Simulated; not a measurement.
# NdAu: what a guessed cell relaxes into, part 2 of 3

The task: take a trial cell of NdAu to zero force and stress.

DFT PBE, scalar-relativistic, plane waves, PAW; 4f electrons in the core of a trivalent norm-conserving potential. The steps go on from the part before.

### 4 Coarse relaxation, continued

The end of the coarse run is made exact in the group found at a tolerance of 0.06 Å and reduced to its primitive cell.

The input, input.yaml:

```yaml
crystal:
  lattice:
    - [3.7579763243, 0.0, 0.0]
    - [0.0, 3.7579763243, 0.0]
    - [0.0, 0.0, 3.606203612]
  atoms:
    - { symbol: Nd, position: [0.0, 0.0, 0.0] }
    - { symbol: Au, position: [0.5, 0.5, 0.5] }
basis:
  ecutwfc: 660
kpoints:
  mp_grid: { grid: [4, 4, 6] }
hamiltonian:
  xc: pbe
  pseudopotentials:
    kind: paw
    paw: { Nd: "pseudopotentials/pbe/nc/lanthanide_3plus/Nd.nc.paw" }
scf:
  occupations: { method: gaussian, width: 0.1 }
  lower_state_search: "off"
output:
  forces: true
  stress: true
  eigenvalues: true
relax:
  adjacent_minimum: "off"
  f_tol: 0.04
  max_steps: 70
  cell: { stress_tol: 0.4 }
```

Launch:

```
$ dft run input.yaml --threads 1 --pin off --max-ram 2560MiB --backend cpu --events-out ev --progress --plain --runs-dir out
```

The log of the run:

```text
Warning: RAYON_NUM_THREADS=1 ignored (pool sized by the plan → 1); use --threads N
Nd: read from a norm-conserving record beside PAW files; such a site has no one-centre terms, and under a hybrid no exact exchange with its core (scaled_semilocal), whatever hamiltonian.pseudopotentials.frozen_core_exchange says
Engine: dft, aarch64-unknown-linux-gnu
Pseudopotentials: kind: paw
Pseudopotential: Nd, nc, valence charge 11, recommended cutoff 653.07327 eV (normal), <dir>
Pseudopotential: Au, paw, valence charge 19, recommended cutoff 420 eV (normal), Au.paw
Functional definition: PBE
  parameter kappa = 0.804
  parameter beta = 0.06672455060314922
  exchange = pbe_x(kappa = kappa, mu = beta*pi^2/3)
  correlation = pbe_c(beta = beta)
Crystal: 2 atoms, lattice volume = 50.928 Å³
Basis set: ecut = 660 eV, 1935 PW (Γ), exchange–correlation on 64×64×64 points (8 copies of the dense FFT grid, shifted against one another)
Bands: 19, of which v1, the nominal top of the filled ones, is band 15 counted from 1 (14 counted from 0)
Symmetry: 16 space group operations
Space group: P4/mmm (ITA 123), of the structure as read, at distance tolerance 3.7e-5 Å
k-points: 24 of 96
Non-local potential: Nd, projectors of the file, l = 0: 2, l = 1: 2, l = 2: 2, l = 3: 1
Non-local potential: Au, projectors of the file, l = 0: 3, l = 1: 2, l = 2: 2, l = 3: 1
PAW form: soft (Blöchl's): semilocal exchange-correlation on the pseudo side does not see the compensation charge
PAW one-centre angular grid: Au, 590 points (default); XC on 64 Gauss nodes
Initial density: superposition of atomic densities (chi_scale 0.1, normalization cell, long waves kept (reshape's long-wave potential 0.00 eV rms))
Initial wavefunctions: pseudopotential atomic-orbital guess
Functional: x = pbe(κ = 0.804, μ = 0.2195149727645171), c = pbe(β = 0.06672455060314922)
SCF iter   1: F=—  HF=-14199.897821 eV  |F-HF|=—  |Δ(HF+E_count)|=         —  Δρ=2.78e-1  dr2=8.01e1  ethr=3.10e-3  ⟨swp⟩=4.1  Hψ=1799  notcnv=0
preconditioner: auto → Kerker (q_TF=auto, 2.498 Å⁻¹)  [metal: Δε(μ)=0.073 eV  Ē_g=9.715 eV  σ=0.100 eV  W_gap=0.39  n_scr=18 (ndim 8)  ℏωp=23.3 eV  f_vac=0.000  D(μ)=2.77/eV (n_scr^D=26)]
SCF iter   2: F=—  HF=-14193.424566 eV  |F-HF|=—  |Δ(HF+E_count)|=    6.47e0  Δρ=1.26e-1  dr2=1.56e1  ethr=3.10e-3  ⟨swp⟩=3.0  Hψ=1126  notcnv=0  defer=1
preconditioner: auto → Resta (q_TF=auto, 2.498 Å⁻¹)  ε∞=6.5  [insulator: Δε(μ)=0.141 eV  Ē_g=9.880 eV  σ=0.100 eV  W_gap=0.59  n_scr=18 (ndim 8)  ℏωp=23.3 eV  f_vac=0.000  D(μ)=1.40/eV (n_scr^D=6)  ε∞_Penn≈6.5]
SCF iter   3: F=—  HF=-14191.344282 eV  |F-HF|=—  |Δ(HF+E_count)|=    2.08e0  Δρ=4.56e-2  dr2=2.33e0  ethr=3.10e-3  ⟨swp⟩=2.5  Hψ=917  notcnv=0  defer=2
SCF iter   4: F=—  HF=-14190.941581 eV  |F-HF|=—  |Δ(HF+E_count)|=   4.03e-1  Δρ=1.59e-2  dr2=2.98e-1  ethr=3.10e-3  ⟨swp⟩=2.0  Hψ=724  notcnv=0  defer=2
SCF iter   5: F=—  HF=-14190.880658 eV  |F-HF|=—  |Δ(HF+E_count)|=   6.09e-2  Δρ=3.60e-3  dr2=1.64e-2  ethr=9.92e-4  ⟨swp⟩=2.1  Hψ=698  notcnv=0  defer=2
SCF iter   6: F=—  HF=-14190.877323 eV  |F-HF|=—  |Δ(HF+E_count)|=   3.33e-3  Δρ=1.02e-3  dr2=1.19e-3  ethr=5.47e-5  ⟨swp⟩=1.7  Hψ=627  notcnv=0  defer=2
SCF iter   7: F=—  HF=-14190.877129 eV  |F-HF|=—  |Δ(HF+E_count)|=   1.94e-4  Δρ=4.77e-4  dr2=2.78e-4  ethr=3.98e-6  ⟨swp⟩=2.0  Hψ=589  notcnv=0  defer=2
SCF iter   8: F=—  HF=-14190.877065 eV  |F-HF|=—  |Δ(HF+E_count)|=   6.36e-5  Δρ=7.62e-5  dr2=6.77e-6  ethr=9.26e-7  ⟨swp⟩=2.0  Hψ=619  notcnv=0  defer=2
SCF iter   9: F=—  HF=-14190.877056 eV  |F-HF|=—  |Δ(HF+E_count)|=   9.12e-6  Δρ=2.81e-5  dr2=8.34e-7  ethr=2.26e-8  ⟨swp⟩=2.3  Hψ=687  notcnv=0  defer=2
SCF iter  10: F=-14190.877056 eV  HF=-14190.877056 eV  |F-HF|=1.01e-8  |Δ(HF+E_count)|=   1.97e-7  Δρ=3.71e-6  dr2=1.32e-8  ethr=3.33e-10  ⟨swp⟩=4.9  Hψ=2098  notcnv=0
the search or the solves at the SCF's close seem to have found levels that the self-consistency loop had missed (the run counts 1). By its estimate they hold under 1e-12 electrons; where the run keeps them, the occupations were computed again with them
SCF 1 converged in 10 iterations: F = -14190.877056 eV  dr2 = 1.32e-8
relax step   1: F+E_penalty+E_count = -14190.87705616 eV  Δ(F+E_penalty+E_count) = +0.000e0 eV  max|allowed force component| = 1.317e-28 eV/Å  Δτ_max = 0.0000 Å  P = -0.181 GPa  Ω = 50.928 Å³  (10 SCF iters, dr2 threshold 1.00e-7 eV, accepted)
Crystal: 2 atoms, lattice volume = 50.680 Å³
Initial density: handed on by an earlier stage of this run
Initial wavefunctions: those handed on with the density
iter 1 solved again at ethr=6.16e-5 eV; its pass at ethr=3.10e-3 eV (dr2=1.85e-2 eV) is discarded
SCF iter   1: F=—  HF=-14190.910031 eV  |F-HF|=—  |Δ(HF+E_count)|=         —  Δρ=4.29e-3  dr2=1.89e-2  ethr=6.16e-5  ⟨swp⟩=1.8  Hψ=2729  notcnv=0
preconditioner: auto → Resta (q_TF=auto, 2.500 Å⁻¹)  ε∞=5.7  [insulator: Δε(μ)=0.102 eV  Ē_g=10.798 eV  σ=0.100 eV  W_gap=0.53  n_scr=18 (ndim 8)  ℏωp=23.3 eV  f_vac=0.000  D(μ)=2.00/eV (n_scr^D=18)  ε∞_Penn≈5.7]
SCF iter   2: F=—  HF=-14190.905218 eV  |F-HF|=—  |Δ(HF+E_count)|=   4.81e-3  Δρ=2.39e-3  dr2=6.36e-3  ethr=6.16e-5  ⟨swp⟩=1.0  Hψ=456  notcnv=0
preconditioner: auto → Kerker (q_TF=auto, 2.500 Å⁻¹)  [metal: Δε(μ)=0.092 eV  Ē_g=10.807 eV  σ=0.100 eV  W_gap=0.48  n_scr=18 (ndim 8)  ℏωp=23.3 eV  f_vac=0.000  D(μ)=2.02/eV (n_scr^D=18)]
SCF iter   3: F=—  HF=-14190.903010 eV  |F-HF|=—  |Δ(HF+E_count)|=   2.21e-3  Δρ=3.00e-4  dr2=3.80e-5  ethr=2.12e-5  ⟨swp⟩=2.4  Hψ=684  notcnv=0
SCF iter   4: F=—  HF=-14190.903003 eV  |F-HF|=—  |Δ(HF+E_count)|=   6.71e-6  Δρ=1.64e-4  dr2=8.90e-6  ethr=1.27e-7  ⟨swp⟩=2.5  Hψ=831  notcnv=0
SCF iter   5: F=—  HF=-14190.903003 eV  |F-HF|=—  |Δ(HF+E_count)|=   3.79e-7  Δρ=5.33e-5  dr2=1.62e-6  ethr=2.97e-8  ⟨swp⟩=2.4  Hψ=752  notcnv=0
SCF iter   6: F=-14190.903002 eV  HF=-14190.903002 eV  |F-HF|=2.01e-8  |Δ(HF+E_count)|=   4.88e-7  Δρ=1.06e-5  dr2=3.04e-8  ethr=6.67e-10  ⟨swp⟩=4.0  Hψ=2093  notcnv=0
SCF 2 converged in 6 iterations: F = -14190.903002 eV  dr2 = 3.04e-8
relax step   2: F+E_penalty+E_count = -14190.90300216 eV  Δ(F+E_penalty+E_count) = -2.595e-2 eV  max|allowed force component| = 4.891e-29 eV/Å  Δτ_max = 0.0000 Å  P = +0.191 GPa  Ω = 50.680 Å³  energy of the carried Pulay correction = +6.917e-6 eV  (6 SCF iters, dr2 threshold 2.00e-7 eV, accepted)
Crystal: 2 atoms, lattice volume = 50.837 Å³
Basis set: ecut = 660 eV, 1959 PW (Γ), exchange–correlation on 64×64×64 points (8 copies of the dense FFT grid, shifted against one another)
iter 1 solved again at ethr=4.02e-5 eV; its pass at ethr=3.10e-3 eV (dr2=1.21e-2 eV) is discarded
SCF iter   1: F=—  HF=-14190.929713 eV  |F-HF|=—  |Δ(HF+E_count)|=         —  Δρ=3.64e-3  dr2=1.26e-2  ethr=4.02e-5  ⟨swp⟩=2.0  Hψ=2715  notcnv=0
preconditioner: auto → Kerker (q_TF=auto, 2.499 Å⁻¹)  [metal: Δε(μ)=0.038 eV  Ē_g=10.821 eV  σ=0.100 eV  W_gap=0.21  n_scr=18 (ndim 8)  ℏωp=23.3 eV  f_vac=0.000  D(μ)=2.28/eV (n_scr^D=18)]
SCF iter   2: F=—  HF=-14190.927288 eV  |F-HF|=—  |Δ(HF+E_count)|=   2.42e-3  Δρ=2.33e-3  dr2=5.95e-3  ethr=4.02e-5  ⟨swp⟩=1.0  Hψ=456  notcnv=0
SCF iter   3: F=—  HF=-14190.925196 eV  |F-HF|=—  |Δ(HF+E_count)|=   2.09e-3  Δρ=4.15e-4  dr2=6.06e-5  ethr=1.98e-5  ⟨swp⟩=2.2  Hψ=646  notcnv=0
SCF iter   4: F=—  HF=-14190.925220 eV  |F-HF|=—  |Δ(HF+E_count)|=   2.37e-5  Δρ=1.48e-4  dr2=1.30e-5  ethr=2.02e-7  ⟨swp⟩=2.2  Hψ=713  notcnv=0
SCF iter   5: F=—  HF=-14190.925219 eV  |F-HF|=—  |Δ(HF+E_count)|=   5.77e-7  Δρ=4.60e-5  dr2=1.22e-6  ethr=4.33e-8  ⟨swp⟩=2.5  Hψ=683  notcnv=0
SCF iter   6: F=-14190.925219 eV  HF=-14190.925219 eV  |F-HF|=1.63e-8  |Δ(HF+E_count)|=   3.13e-7  Δρ=1.19e-5  dr2=4.41e-8  ethr=6.67e-10  ⟨swp⟩=6.9  Hψ=2220  notcnv=0
SCF 3 converged in 6 iterations: F = -14190.925219 eV  dr2 = 4.41e-8
relax step   3: F+E_penalty+E_count = -14190.92521889 eV  Δ(F+E_penalty+E_count) = -2.222e-2 eV  max|allowed force component| = 1.183e-29 eV/Å  Δτ_max = 0.0000 Å  P = -0.074 GPa  Ω = 50.837 Å³  energy of the carried Pulay correction = +3.083e-6 eV  (6 SCF iters, dr2 threshold 2.00e-7 eV, accepted)
Crystal: 2 atoms, lattice volume = 50.175 Å³
Basis set: ecut = 660 eV, 1953 PW (Γ), exchange–correlation on 64×64×64 points (8 copies of the dense FFT grid, shifted against one another)
iter 1 solved again at ethr=1.43e-4 eV; its pass at ethr=3.10e-3 eV (dr2=4.29e-2 eV) is discarded
SCF iter   1: F=—  HF=-14190.951566 eV  |F-HF|=—  |Δ(HF+E_count)|=         —  Δρ=6.71e-3  dr2=4.30e-2  ethr=1.43e-4  ⟨swp⟩=1.6  Hψ=2818  notcnv=0
preconditioner: auto → Resta (q_TF=auto, 2.504 Å⁻¹)  ε∞=5.7  [insulator: Δε(μ)=0.132 eV  Ē_g=10.830 eV  σ=0.100 eV  W_gap=0.65  n_scr=18 (ndim 8)  ℏωp=23.4 eV  f_vac=0.000  D(μ)=1.16/eV (n_scr^D=6)  ε∞_Penn≈5.7]
SCF iter   2: F=—  HF=-14190.941938 eV  |F-HF|=—  |Δ(HF+E_count)|=   9.63e-3  Δρ=3.68e-3  dr2=1.19e-2  ethr=1.43e-4  ⟨swp⟩=1.2  Hψ=475  notcnv=0
SCF iter   3: F=—  HF=-14190.938442 eV  |F-HF|=—  |Δ(HF+E_count)|=   3.50e-3  Δρ=9.61e-4  dr2=6.90e-4  ethr=3.98e-5  ⟨swp⟩=2.3  Hψ=678  notcnv=0
SCF iter   4: F=—  HF=-14190.938290 eV  |F-HF|=—  |Δ(HF+E_count)|=   1.52e-4  Δρ=2.41e-4  dr2=2.62e-5  ethr=2.30e-6  ⟨swp⟩=2.3  Hψ=740  notcnv=0
SCF iter   5: F=—  HF=-14190.938300 eV  |F-HF|=—  |Δ(HF+E_count)|=   9.67e-6  Δρ=9.84e-5  dr2=8.10e-6  ethr=8.75e-8  ⟨swp⟩=2.2  Hψ=729  notcnv=0
SCF iter   6: F=-14190.938298 eV  HF=-14190.938298 eV  |F-HF|=1.13e-7  |Δ(HF+E_count)|=   1.89e-6  Δρ=1.49e-5  dr2=1.71e-7  ethr=6.67e-10  ⟨swp⟩=5.5  Hψ=2472  notcnv=0
SCF 4 converged in 6 iterations: F = -14190.938298 eV  dr2 = 1.71e-7
relax step   4: F+E_penalty+E_count = -14190.93829793 eV  Δ(F+E_penalty+E_count) = -1.308e-2 eV  max|allowed force component| = 6.271e-29 eV/Å  Δτ_max = 0.0000 Å  P = +0.696 GPa  Ω = 50.175 Å³  energy of the carried Pulay correction = +2.143e-5 eV  (6 SCF iters, dr2 threshold 2.00e-7 eV, accepted)
Crystal: 2 atoms, lattice volume = 50.960 Å³
Basis set: ecut = 660 eV, 1969 PW (Γ), exchange–correlation on 64×64×64 points (8 copies of the dense FFT grid, shifted against one another)
iter 1 solved again at ethr=3.23e-5 eV; its pass at ethr=3.10e-3 eV (dr2=9.69e-3 eV) is discarded
SCF iter   1: F=—  HF=-14190.942953 eV  |F-HF|=—  |Δ(HF+E_count)|=         —  Δρ=2.93e-3  dr2=1.04e-2  ethr=3.23e-5  ⟨swp⟩=2.0  Hψ=2671  notcnv=0
preconditioner: auto → Kerker (q_TF=auto, 2.498 Å⁻¹)  [metal: Δε(μ)=0.073 eV  Ē_g=10.844 eV  σ=0.100 eV  W_gap=0.39  n_scr=18 (ndim 8)  ℏωp=23.3 eV  f_vac=0.000  D(μ)=1.65/eV (n_scr^D=14)]
SCF iter   2: F=—  HF=-14190.940795 eV  |F-HF|=—  |Δ(HF+E_count)|=   2.16e-3  Δρ=1.43e-3  dr2=2.61e-3  ethr=3.23e-5  ⟨swp⟩=1.5  Hψ=501  notcnv=0
SCF iter   3: F=—  HF=-14190.940235 eV  |F-HF|=—  |Δ(HF+E_count)|=   5.60e-4  Δρ=5.33e-4  dr2=2.04e-4  ethr=8.69e-6  ⟨swp⟩=2.0  Hψ=613  notcnv=0
SCF iter   4: F=—  HF=-14190.940190 eV  |F-HF|=—  |Δ(HF+E_count)|=   4.50e-5  Δρ=2.54e-4  dr2=4.93e-5  ethr=6.81e-7  ⟨swp⟩=2.0  Hψ=794  notcnv=0
SCF iter   5: F=—  HF=-14190.940175 eV  |F-HF|=—  |Δ(HF+E_count)|=   1.47e-5  Δρ=1.12e-4  dr2=9.04e-6  ethr=1.64e-7  ⟨swp⟩=2.0  Hψ=758  notcnv=0
SCF iter   6: F=-14190.940173 eV  HF=-14190.940173 eV  |F-HF|=7.87e-8  |Δ(HF+E_count)|=   2.02e-6  Δρ=1.28e-5  dr2=1.46e-7  ethr=6.67e-10  ⟨swp⟩=4.4  Hψ=2059  notcnv=0
at k=3 the final solves saw a level below the highest band solved there and did not take it into the band table (ε = 18.9841 eV); see output.eigenvalues in the input reference. By the run's occupations it would hold under 1e-12 electrons
SCF 5 converged in 6 iterations: F = -14190.940173 eV  dr2 = 1.46e-7
relax step   5: F+E_penalty+E_count = -14190.94017301 eV  Δ(F+E_penalty+E_count) = -1.875e-3 eV  max|allowed force component| = 3.057e-30 eV/Å  Δτ_max = 0.0000 Å  P = -0.391 GPa  Ω = 50.960 Å³  energy of the carried Pulay correction = +3.045e-7 eV  (6 SCF iters, dr2 threshold 2.00e-7 eV, accepted)
Crystal: 2 atoms, lattice volume = 50.669 Å³
iter 1 solved again at ethr=3.74e-6 eV; its pass at ethr=3.10e-3 eV (dr2=1.12e-3 eV) is discarded
SCF iter   1: F=—  HF=-14190.940886 eV  |F-HF|=—  |Δ(HF+E_count)|=         —  Δρ=1.01e-3  dr2=1.23e-3  ethr=3.74e-6  ⟨swp⟩=3.0  Hψ=2581  notcnv=0
preconditioner: auto → Kerker (q_TF=auto, 2.500 Å⁻¹)  [metal: Δε(μ)=0.104 eV  Ē_g=10.830 eV  σ=0.100 eV  W_gap=0.46  n_scr=18 (ndim 8)  ℏωp=23.3 eV  f_vac=0.000  D(μ)=1.67/eV (n_scr^D=14)]
SCF iter   2: F=—  HF=-14190.940640 eV  |F-HF|=—  |Δ(HF+E_count)|=   2.45e-4  Δρ=4.18e-4  dr2=2.04e-4  ethr=3.74e-6  ⟨swp⟩=2.2  Hψ=578  notcnv=0
SCF iter   3: F=—  HF=-14190.940588 eV  |F-HF|=—  |Δ(HF+E_count)|=   5.23e-5  Δρ=1.63e-4  dr2=3.00e-5  ethr=6.82e-7  ⟨swp⟩=1.8  Hψ=499  notcnv=0
SCF iter   4: F=—  HF=-14190.940571 eV  |F-HF|=—  |Δ(HF+E_count)|=   1.69e-5  Δρ=3.88e-5  dr2=8.81e-7  ethr=9.99e-8  ⟨swp⟩=2.1  Hψ=630  notcnv=0
SCF iter   5: F=-14190.940571 eV  HF=-14190.940571 eV  |F-HF|=1.27e-7  |Δ(HF+E_count)|=   1.52e-7  Δρ=1.57e-5  dr2=1.69e-7  ethr=6.67e-10  ⟨swp⟩=6.4  Hψ=2158  notcnv=0
SCF 6 converged in 5 iterations: F = -14190.940571 eV  dr2 = 1.69e-7
relax step   6: F+E_penalty+E_count = -14190.94057093 eV  Δ(F+E_penalty+E_count) = -3.979e-4 eV  max|allowed force component| = 3.648e-30 eV/Å  Δτ_max = 0.0000 Å  P = +0.027 GPa  Ω = 50.669 Å³  energy of the carried Pulay correction = +8.071e-6 eV  (5 SCF iters, dr2 threshold 2.00e-7 eV, accepted)
Basis set: ecut = 660 eV, 1953 PW (Γ), exchange–correlation on 64×64×72 points (8 copies of the dense FFT grid, shifted against one another)
Initial wavefunctions: pseudopotential atomic-orbital guess (no wavefunctions were taken with the density)
iter 1 solved again at ethr=1.04e-7 eV; its pass at ethr=3.10e-3 eV (dr2=3.11e-5 eV) is discarded
SCF iter   1: F=—  HF=-14190.938292 eV  |F-HF|=—  |Δ(HF+E_count)|=         —  Δρ=8.74e-4  dr2=5.59e-6  ethr=1.04e-7  ⟨swp⟩=4.0  Hψ=3289  notcnv=0
preconditioner: auto → Kerker (q_TF=auto, 2.500 Å⁻¹)  [metal: Δε(μ)=0.097 eV  Ē_g=10.843 eV  σ=0.100 eV  W_gap=0.42  n_scr=18 (ndim 8)  ℏωp=23.3 eV  f_vac=0.000  D(μ)=1.66/eV (n_scr^D=14)]
SCF iter   2: F=—  HF=-14190.940149 eV  |F-HF|=—  |Δ(HF+E_count)|=   1.86e-3  Δρ=4.41e-4  dr2=1.47e-6  ethr=1.86e-8  ⟨swp⟩=2.0  Hψ=574  notcnv=0
SCF iter   3: F=—  HF=-14190.940728 eV  |F-HF|=—  |Δ(HF+E_count)|=   5.79e-4  Δρ=1.60e-5  dr2=3.47e-8  ethr=4.89e-9  ⟨swp⟩=2.2  Hψ=593  notcnv=0
SCF iter   4: F=—  HF=-14190.940729 eV  |F-HF|=—  |Δ(HF+E_count)|=   5.99e-7  Δρ=3.24e-6  dr2=6.22e-9  ethr=1.16e-10  ⟨swp⟩=2.2  Hψ=819  notcnv=0
SCF iter   5: F=—  HF=-14190.940729 eV  |F-HF|=—  |Δ(HF+E_count)|=   1.29e-8  Δρ=1.07e-6  dr2=1.50e-9  ethr=4.27e-12  ⟨swp⟩=5.3  Hψ=1739  notcnv=0
SCF iter   6: F=-14190.940729 eV  HF=-14190.940729 eV  |F-HF|=2.73e-11  |Δ(HF+E_count)|=  4.11e-10  Δρ=2.56e-7  dr2=4.36e-11  ethr=4.27e-12  ⟨swp⟩=4.6  Hψ=1541  notcnv=0
SCF 7 converged in 6 iterations: F = -14190.940729 eV  dr2 = 4.36e-11
relax step   7: F+E_penalty+E_count = -14190.94072900 eV  Δ(F+E_penalty+E_count) = -1.581e-4 eV  max|allowed force component| = 9.171e-30 eV/Å  Δτ_max = 0.0000 Å  P = +0.041 GPa  Ω = 50.669 Å³  stress off target by 7.10e-2 GPa  SCF on the basis re-selected at this cell (its energy is not comparable with the rows above)  (6 SCF iters)
basis re-selected at this cell: Δ(F+E_penalty+E_count) = -1.581e-4 eV, ΔP = +0.014 GPa vs the last step (what re-selecting the basis moved, of the pressure what is left beyond the Pulay correction that the steps carried, after the strain that the cell walked since its last selection, with what the two solves' SCF thresholds leave and, on support functions, any second-order correction that the steps lacked; it is no measure of the basis error at this ecutwfc). The dense FFT grid was sized anew with the basis: this SCF ran on 32×32×36 points, the steps before it on 32×32×32, so part of this shift can come from that change (see relax.cell in the input reference). This SCF's stress stands 7.10e-2 GPa from its target on what of the cell is left free (relax.cell.stress_tol is 4.00e-1 GPa) and its largest allowed force component is 9.17e-30 eV/Å (relax.f_tol is 4.00e-2 eV/Å): within both
SCF converged after 6 iterations
Free energy (F): -14190.940729 eV
Harris-Foulkes:  -14190.940729 eV  (|F-HF|=2.73e-11)
Internal energy: -14190.932407 eV  (E = F + TS)
E sigma→0 (E₀):  -14190.936568 eV
Entropy (-TS):   -0.008322 eV (-4.161 meV/atom)
Fermi energy:    14.708242 eV
--- Per-component energies (eV) ---
  E_band       = -365.560336
  E_kinetic    = 845.028206
  E_local      = -2800.351436  (includes V_loc(G=0)·N_el)
  E_nonlocal   = 123.548003
  E_hartree    = 1141.531276
  E_xc         = -483.435275
  E_vxc        = -456.201371  (∫ρ·V_xc dr)
  E_paw        = -9705.578411  (= ΣΔE_a)
  E_vpaw       = -360.646692  (= ΣTr[D̂ρ^β])
  E_aug_tail   = 0.000083  (compensation charges beyond the density's cutoff)
  E_ewald      = -3311.674853
  E_smearing   = -0.008322  (= −TS)
  E_closure    = -0.000000  (closes the sum)
  Σ components = -14190.940729   (vs F -14190.940729, Δ=0.00e0)
--- Forces (eV/Å), atoms counted from 1 ---
  atom   1  Nd     0.00000000    -0.00000000     0.00000000
  atom   2  Au     0.00000000     0.00000000     0.00000000
  max |Σ_I F_I| component: 1.95e-29 eV/Å
--- Stress (GPa, compression-positive) ---
        0.026375      -0.000000       0.000000
       -0.000000       0.026375       0.000000
        0.000000       0.000000       0.070994
  P = ⅓ Tr σ = 0.0412 GPa (0.412 kbar)
--- Band table (eV; the first three rows and the last of 24) ---
  k-point 0: bands = ["-91.3001", "-42.7129", "-42.7001", "-42.7001", "-23.7076", "-4.7120", "-4.4842", "-4.4842", "7.8291", "9.2687", "9.2830", "10.2661", "10.2661", "10.4882", "14.9085", "15.3479", "19.1363", "19.1363", "19.3012"]
  k-point 1: bands = ["-91.3001", "-42.7133", "-42.7001", "-42.7001", "-23.7028", "-4.8051", "-4.4810", "-4.4810", "8.2319", "9.3610", "9.4611", "10.2891", "10.2891", "10.5123", "14.7240", "15.0317", "17.9699", "17.9699", "18.4862"]
  k-point 2: bands = ["-91.3001", "-42.7142", "-42.7001", "-42.7001", "-23.6932", "-4.9841", "-4.4746", "-4.4746", "9.1700", "9.5307", "10.0400", "10.3419", "10.3419", "10.5614", "13.5082", "14.3486", "16.7694", "16.7694", "18.5129"]
  k-point 23: bands = ["-91.3000", "-42.7135", "-42.7063", "-42.7063", "-23.5825", "-5.0713", "-5.0713", "-4.8601", "9.9483", "10.0862", "10.0862", "10.8241", "11.0811", "12.5673", "12.8583", "12.8583", "14.2857", "19.8393", "20.9431"]
--- Relaxed structure (6 steps of the walk, 6 accepted, 1 SCFs on fresh bases) ---
  F+E_penalty+E_count = -14190.94072900 eV   max|allowed force component| = 9.171e-30 eV/Å   (the final SCF, on the basis selected at the relaxed cell)
  cell:  # Å, volume = 50.6691 Å³
    - [3.5822709119211598, -3.075310532491498e-33, -6.077399318717895e-33]
    - [-4.2468574020120694e-33, 3.5822709119211598, -5.857734347602854e-34]
    - [-6.394066957451529e-33, -5.621159086572129e-34, 3.9484443050557196]
  atoms:
    - { symbol: Nd, position: [-3.219085598000856e-34, -1.6175504746173456e-34, -1.1265333058076438e-35] }
    - { symbol: Au, position: [0.5, 0.5, 0.5] }
```

Wall time 14 s (1 thread of Arm Neoverse V2, shared host); peak memory 0.33 GiB.

Step by step:

```
step  energy from step 1 (eV/cell)  largest force component (eV/Å)  pressure (GPa)  volume (Å³)
   1                        0.0000                          0.0000           -0.18        50.93
   2                       -0.0259                          0.0000            0.19        50.68
   3                       -0.0482                          0.0000           -0.07        50.84
   4                       -0.0612                          0.0000            0.70        50.17
   5                       -0.0631                          0.0000           -0.39        50.96
   6                       -0.0635                          0.0000            0.03        50.67
   7                       -0.0637                          0.0000            0.04        50.67
```

Step 1 is the start. Step 7 repeats the geometry before it on a plane-wave basis chosen anew for that cell, so its energy need not be comparable with the rows above.

|  | before | after | change |
| --- | --- | --- | --- |
| a (Å) | 3.758 | 3.582 | -4.7 % |
| b (Å) | 3.758 | 3.582 | -4.7 % |
| c (Å) | 3.606 | 3.948 | +9.5 % |
| volume (Å³/atom) | 25.46 | 25.33 | -0.5 % |
| shortest distance (Å) | 3.211 | 3.212 | 0.0 % |
| space group (0.01 Å) | P4/mmm | P4/mmm | same |

The run keeps the 16 symmetry operations of the start, so it could not have lowered the symmetry.

### 5 Another rough relaxation

The end of the coarse run is made exact in the group found at a tolerance of 0.06 Å and reduced to its primitive cell.

input.yaml: that of step 4 with these lines changed.

```diff
@@ -2,5 +2,5 @@
   lattice:
-    - [3.7579763243, 0.0, 0.0]
-    - [0.0, 3.7579763243, 0.0]
-    - [0.0, 0.0, 3.606203612]
+    - [3.5822709119, 0.0, 0.0]
+    - [0.0, 3.5822709119, 0.0]
+    - [0.0, 0.0, 3.9484443051]
   atoms:
@@ -11,3 +11,3 @@
 kpoints:
-  mp_grid: { grid: [4, 4, 6] }
+  mp_grid: { grid: [6, 6, 4] }
 hamiltonian:
```

Launch:

```
$ dft run input.yaml --threads 1 --pin off --max-ram 2560MiB --backend cpu --events-out ev --progress --plain --runs-dir out
```

The log of the run (excerpt; [...] marks lines left out):

```text
[...]
relax step   6: F+E_penalty+E_count = -14190.90464464 eV  Δ(F+E_penalty+E_count) = -2.122e-5 eV  max|allowed force component| = 1.962e-29 eV/Å  Δτ_max = 0.0000 Å  P = -0.005 GPa  Ω = 51.094 Å³  stress off target by 2.73e-2 GPa  SCF on the basis re-selected at this cell (its energy is not [...]
SCF converged after 5 iterations
Free energy (F): -14190.904645 eV
[...]
E sigma→0 (E₀):  -14190.900222 eV
[...]
  F+E_penalty+E_count = -14190.90464464 eV   max|allowed force component| = 1.962e-29 eV/Å   (the final SCF, on the basis selected at the relaxed cell)
  cell:  # Å, volume = 51.0939 Å³
    - [3.7682325663521707, -7.457809408416092e-34, 0.0]
    - [-7.457809408416092e-34, 3.7682325663521707, 0.0]
    - [0.0, 0.0, 3.59827029077603]
  atoms:
    - { symbol: Nd, position: [4.175281682403453e-34, -1.0665934910786063e-34, 0.0] }
    - { symbol: Au, position: [0.5, 0.5, 0.5] }
```

Run time: 16 s. Hardware: 1 thread of Arm Neoverse V2, shared host; peak memory 0.34 GiB.

[end of part 2 of 3]
